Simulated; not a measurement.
# ClGeH7Si2: single points with varied inputs

How do the results and run time of ClGeH7Si2 respond when the settings are drawn wide?

Method: the settings change from run to run; program: unnamed code, Gaussian basis.

### Step 1. The molecule

The geometry comes from an earlier relaxation with PBE0-D4 in a triple-zeta def2 set; it is a stationary point, not always the lowest conformer.

SMILES `[SiH3][GeH2][SiH2]Cl`, 11 atoms, charge 0, spin multiplicity 1.

Atoms are counted from 1 here; the program's logs count them from 0.

Bond lengths: Si1–Ge2 2.379 Å, Si1–H5 1.485 Å, Si1–H6 1.486 Å, Si1–H7 1.486 Å, Ge2–Si3 2.377 Å, Ge2–H8 1.539 Å, Ge2–H9 1.541 Å, Si3–Cl4 2.065 Å, Si3–H10 1.484 Å, Si3–H11 1.484 Å. Angles: Ge2–Si1–H5 109.6°, Ge2–Si1–H6 110.4°, Ge2–Si1–H7 109.3°, H5–Si1–H6 109.3°, H5–Si1–H7 109.2°, H6–Si1–H7 109.0°, Si1–Ge2–Si3 109.7°, Si1–Ge2–H8 110.5°, Si1–Ge2–H9 110.6°, Si3–Ge2–H8 109.1°, Si3–Ge2–H9 108.8°, H8–Ge2–H9 108.0°, Ge2–Si3–Cl4 108.3°, Ge2–Si3–H10 111.0°, Ge2–Si3–H11 113.0°, Cl4–Si3–H10 107.5°, Cl4–Si3–H11 107.6°, H10–Si3–H11 109.1°.

### Step 2. wB97X/pcseg-2

This run has density fitting with cc-pVTZ-jkfit, finite nuclei.

The input, in.yaml:

```yaml
crystal:
  periodic: [false, false, false]
  atoms:
    - {symbol: Si, position_ang: [-1.289874, 1.422994, 0.428169]}
    - {symbol: Ge, position_ang: [0.066175, -0.466446, 0.927819]}
    - {symbol: Si, position_ang: [1.342903, -1.065958, -0.985283]}
    - {symbol: Cl, position_ang: [0.064630, -1.208903, -2.600739]}
    - {symbol: H, position_ang: [-2.276895, 1.064421, -0.621478]}
    - {symbol: H, position_ang: [-2.011602, 1.878604, 1.645147]}
    - {symbol: H, position_ang: [-0.429185, 2.529192, -0.066796]}
    - {symbol: H, position_ang: [-0.807674, -1.662562, 1.344950]}
    - {symbol: H, position_ang: [1.028824, -0.151824, 2.089300]}
    - {symbol: H, position_ang: [2.349632, -0.022497, -1.302675]}
    - {symbol: H, position_ang: [2.028263, -2.373921, -0.837813]}
basis:
  gaussian: {orbitals: pcseg-2, fitting: {mean_field: cc-pVTZ-jkfit}, nuclear_model: gaussian}
hamiltonian: {xc: {name: wB97X}}
output: {forces: true}
```

Run with:

```console
$ dft run in.yaml --threads 4 --pin off --events-out ev --progress --plain --max-ram 10444MiB
```

Output, shortened:

```text
Functional definition: wB97X
  name "wB97X"
  cite "Chai & Head-Gordon, J. Chem. Phys. 128, 084106 (2008) doi:10.1063/1.2834918"
  cite "Becke, J. Chem. Phys. 107, 8554 (1997) doi:10.1063/1.475007"
[...]
  # The coefficients of nought are those of the uniform gas.
[...]
      + exact_x_lr(omega)
[...]
      + integral(e_c_pw_opposite_spin*poly(b97_u_opposite, 1, cos1, cos2, cos3, cos4))
780 factors; integrals over basis functions are off by at most 9.4e-1 eV
780 factors; integrals over basis functions are off by at most 3.9e-6 eV
[...]
mean field -84914.90118565 eV, -3120.5650611852 hartree, gradient 4.9e-5 eV, S^2 0.000000; 0 other end points of the search recorded, 0 dependent functions left out
[...]
reference -84914.90113071 eV, -3120.5650591664 hartree; 42, 42 occupied and 201, 201 virtual orbitals, 780 factors
Total energy: -84914.90113071 eV, -3120.5650591664 hartree
Atom 0 at    -1.289874     1.422994     0.428169 Å, force    -0.063294     0.075017    -0.003496 eV/Å
Atom 1 at     0.066175    -0.466446     0.927819 Å, force     0.007409    -0.042977     0.086385 eV/Å
Atom 2 at     1.342903    -1.065958    -0.985283 Å, force     0.100108    -0.033692    -0.021510 eV/Å
Atom 3 at     0.064630    -1.208903    -2.600739 Å, force     0.024221     0.003974     0.026088 eV/Å
Atom 4 at    -2.276895     1.064421    -0.621478 Å, force     0.059811     0.021417     0.059406 eV/Å
Atom 5 at    -2.011602     1.878604     1.645147 Å, force     0.048710    -0.031409    -0.078151 eV/Å
Atom 6 at    -0.429185     2.529192    -0.066796 Å, force    -0.049692    -0.066049     0.028227 eV/Å
Atom 7 at    -0.807674    -1.662562     1.344950 Å, force     0.057572     0.074061    -0.026341 eV/Å
Atom 8 at     1.028824    -0.151824     2.089300 Å, force    -0.060261    -0.025158    -0.077377 eV/Å
Atom 9 at     2.349632    -0.022497    -1.302675 Å, force    -0.072225    -0.073055     0.017583 eV/Å
Atom 10 at     2.028263    -2.373921    -0.837813 Å, force    -0.052357     0.097871    -0.010814 eV/Å
Dipole moment:     0.129886     0.060163     0.284124 e Å
```

It took 8.5 s on 4 threads of Arm Neoverse V2, shared host; peak memory 0.95 GiB.

Largest force 0.112 eV/Å, dipole 1.53 D.

### Step 3. RPA/def2-mTZVP

Set apart from the defaults: charge -1, multiplicity 2, restricted open-shell orbitals, a grid of angular degree 11, the search for lower states set to off.

Changes to in.yaml since step 2:

```diff
@@ -15,4 +15,7 @@
 basis:
-  gaussian: {orbitals: pcseg-2, fitting: {mean_field: cc-pVTZ-jkfit}, nuclear_model: gaussian}
-hamiltonian: {xc: {name: wB97X}}
-output: {forces: true}
+  gaussian: {orbitals: def2-mTZVP, final_grid: {core_spheres: 5, valence_spheres: 4, degree: 11}}
+total_charge: -1
+magnetization: {spin_polarized: false, initial_magnetization: 1}
+hamiltonian: {xc: {name: HF}}
+correlation: {method: rpa}
+scf: {lower_state_search: off}
```

Launched as before.

Output, shortened:

```text
Functional definition: HF
  name "HF"
  cite "Fock, Z. Phys. 61, 126 (1930) doi:10.1007/BF01340294"
  parent pbe
[...]
1144 factors; integrals over basis functions are off by at most 8.2e-4 eV
[...]
mean field -84811.80409845 eV, -3116.7763131126 hartree, gradient 2.9e-6 eV, S^2 0.750000; 0 other end points of the search recorded, 0 dependent functions left out
24 core orbitals not correlated: weight in the atoms' cores, before any rotation towards them, 1.000 or more for the frozen orbitals, at most 0.000 for the correlated occupied ones
reference -84811.80409845 eV, -3116.7763131126 hartree; 19, 18 occupied and 80, 81 virtual orbitals, 1144 factors
Total energy: -84828.48077059 eV, -3117.3891695099 hartree
Checks for a lower state left out: stability, starts, cluster_reference, orbital_swaps, neighbouring_geometries, increment
```

It took 1.9 s on 4 threads of Arm Neoverse V2, shared host; peak memory 0.31 GiB.

### Step 4. PBE/def2-mTZVP

This run has multiplicity 3, atoms shaken by 0.08 Å, relativity set to none.

The input, in.yaml:

```yaml
crystal:
  periodic: [false, false, false]
  atoms:
    - {symbol: Si, position_ang: [-1.238890, 1.439062, 0.482397]}
    - {symbol: Ge, position_ang: [0.118063, -0.482929, 0.969104]}
    - {symbol: Si, position_ang: [1.390364, -0.924050, -0.956463]}
    - {symbol: Cl, position_ang: [0.136958, -1.178908, -2.669103]}
    - {symbol: H, position_ang: [-2.150808, 1.021559, -0.665487]}
    - {symbol: H, position_ang: [-2.106680, 1.860320, 1.659321]}
    - {symbol: H, position_ang: [-0.403618, 2.386411, -0.132901]}
    - {symbol: H, position_ang: [-0.959857, -1.643643, 1.425905]}
    - {symbol: H, position_ang: [1.106687, -0.162368, 2.155749]}
    - {symbol: H, position_ang: [2.504115, 0.009109, -1.182192]}
    - {symbol: H, position_ang: [1.986817, -2.300143, -0.947847]}
basis:
  gaussian: {orbitals: def2-mTZVP}
magnetization: {spin_polarized: true, initial_magnetization: 2}
hamiltonian: {xc: {name: PBE}, pseudopotentials: {relativity: none}}
output: {forces: true}
```

Same command.

Output, shortened:

```text
Functional definition: PBE
  name "PBE"
  cite "Perdew, Burke & Ernzerhof, Phys. Rev. Lett. 77, 3865 (1996) doi:10.1103/PhysRevLett.77.3865"
  parent pbe
[...]
1308 factors; their error is unknown
[...]
mean field -84884.08250263 eV, -3119.4324954740 hartree, gradient 1.6e-5 eV, S^2 2.003237; 10 other end points of the search recorded, 0 dependent functions left out
[...]
reference -84884.08255508 eV, -3119.4324974014 hartree; 43, 41 occupied and 80, 82 virtual orbitals, 1308 factors
Total energy: -84884.08255508 eV, -3119.4324974014 hartree
Atom 0 at    -1.238890     1.439062     0.482397 Å, force    -1.823013    -0.987575    -0.390940 eV/Å
Atom 1 at     0.118063    -0.482929     0.969104 Å, force    -0.064064    -1.406292     1.355028 eV/Å
Atom 2 at     1.390364    -0.924050    -0.956463 Å, force     0.623277     0.412747     0.151049 eV/Å
Atom 3 at     0.136958    -1.178908    -2.669103 Å, force    -0.786757    -0.447028    -1.365807 eV/Å
Atom 4 at    -2.150808     1.021559    -0.665487 Å, force     0.150561    -0.101986     0.457911 eV/Å
Atom 5 at    -2.106680     1.860320     1.659321 Å, force     0.198657     0.141369     0.010191 eV/Å
Atom 6 at    -0.403618     2.386411    -0.132901 Å, force     1.198169     1.513261    -0.426723 eV/Å
Atom 7 at    -0.959857    -1.643643     1.425905 Å, force     0.888643     0.754418    -0.376832 eV/Å
Atom 8 at     1.106687    -0.162368     2.155749 Å, force    -0.279602     0.091670     0.214413 eV/Å
Atom 9 at     2.504115     0.009109    -1.182192 Å, force     0.253181     0.460314     0.323251 eV/Å
Atom 10 at     1.986817    -2.300143    -0.947847 Å, force    -0.359052    -0.430898     0.048458 eV/Å
Dipole moment:    -0.111394     0.209113     0.399969 e Å
```

It took 8.5 s on 4 threads of Arm Neoverse V2, shared host; peak memory 0.26 GiB.

Largest force 2.110 eV/Å, dipole 2.23 D, ⟨S²⟩ 2.003.

### Step 5. revPBE/cc-pVTZ-DK

The input, in.yaml:

```yaml
crystal:
  periodic: [false, false, false]
  atoms:
    - {symbol: Si, position_ang: [-1.289874, 1.422994, 0.428169]}
    - {symbol: Ge, position_ang: [0.066175, -0.466446, 0.927819]}
    - {symbol: Si, position_ang: [1.342903, -1.065958, -0.985283]}
    - {symbol: Cl, position_ang: [0.064630, -1.208903, -2.600739]}
    - {symbol: H, position_ang: [-2.276895, 1.064421, -0.621478]}
    - {symbol: H, position_ang: [-2.011602, 1.878604, 1.645147]}
    - {symbol: H, position_ang: [-0.429185, 2.529192, -0.066796]}
    - {symbol: H, position_ang: [-0.807674, -1.662562, 1.344950]}
    - {symbol: H, position_ang: [1.028824, -0.151824, 2.089300]}
    - {symbol: H, position_ang: [2.349632, -0.022497, -1.302675]}
    - {symbol: H, position_ang: [2.028263, -2.373921, -0.837813]}
basis:
  gaussian: {orbitals: cc-pVTZ-DK}
hamiltonian: {xc: {name: revPBE}}
output: {forces: true}
```

The command is unchanged.

Output, shortened:

```text
Functional definition: revPBE
  name "revPBE"
  cite "Zhang & Yang, Phys. Rev. Lett. 80, 890 (1998) doi:10.1103/PhysRevLett.80.890"
  cite "Perdew, Burke & Ernzerhof, Phys. Rev. Lett. 77, 3865 (1996) doi:10.1103/PhysRevLett.77.3865"
[...]
1609 factors; their error is unknown
[...]
mean field -85569.15543394 eV, -3144.6084613407 hartree, gradient 3.2e-5 eV, S^2 0.000000; 0 other end points of the search recorded, 0 dependent functions left out
[...]
reference -85569.15549829 eV, -3144.6084637055 hartree; 42, 42 occupied and 201, 201 virtual orbitals, 1609 factors
Total energy: -85569.15549829 eV, -3144.6084637055 hartree
Relativity: scalar
Atom 0 at    -1.289874     1.422994     0.428169 Å, force    -0.003876    -0.008344     0.042419 eV/Å
Atom 1 at     0.066175    -0.466446     0.927819 Å, force     0.001511    -0.030755     0.101148 eV/Å
Atom 2 at     1.342903    -1.065958    -0.985283 Å, force     0.163987     0.008037     0.271540 eV/Å
Atom 3 at     0.064630    -1.208903    -2.600739 Å, force    -0.336030    -0.064935    -0.490915 eV/Å
Atom 4 at    -2.276895     1.064421    -0.621478 Å, force    -0.159193    -0.040930    -0.156016 eV/Å
Atom 5 at    -2.011602     1.878604     1.645147 Å, force    -0.120382     0.081911     0.185098 eV/Å
Atom 6 at    -0.429185     2.529192    -0.066796 Å, force     0.123402     0.177911    -0.074764 eV/Å
Atom 7 at    -0.807674    -1.662562     1.344950 Å, force    -0.053674    -0.082315     0.046392 eV/Å
Atom 8 at     1.028824    -0.151824     2.089300 Å, force     0.061523     0.011963     0.095704 eV/Å
Atom 9 at     2.349632    -0.022497    -1.302675 Å, force     0.187146     0.174027    -0.047824 eV/Å
Atom 10 at     2.028263    -2.373921    -0.837813 Å, force     0.135583    -0.226571     0.027218 eV/Å
Dipole moment:     0.092133     0.050868     0.216630 e Å
```

Wall time 3.5 s (4 threads of Arm Neoverse V2, shared host); peak memory 0.39 GiB.

Largest force 0.598 eV/Å, dipole 1.16 D.

[end of part 1 of 2]
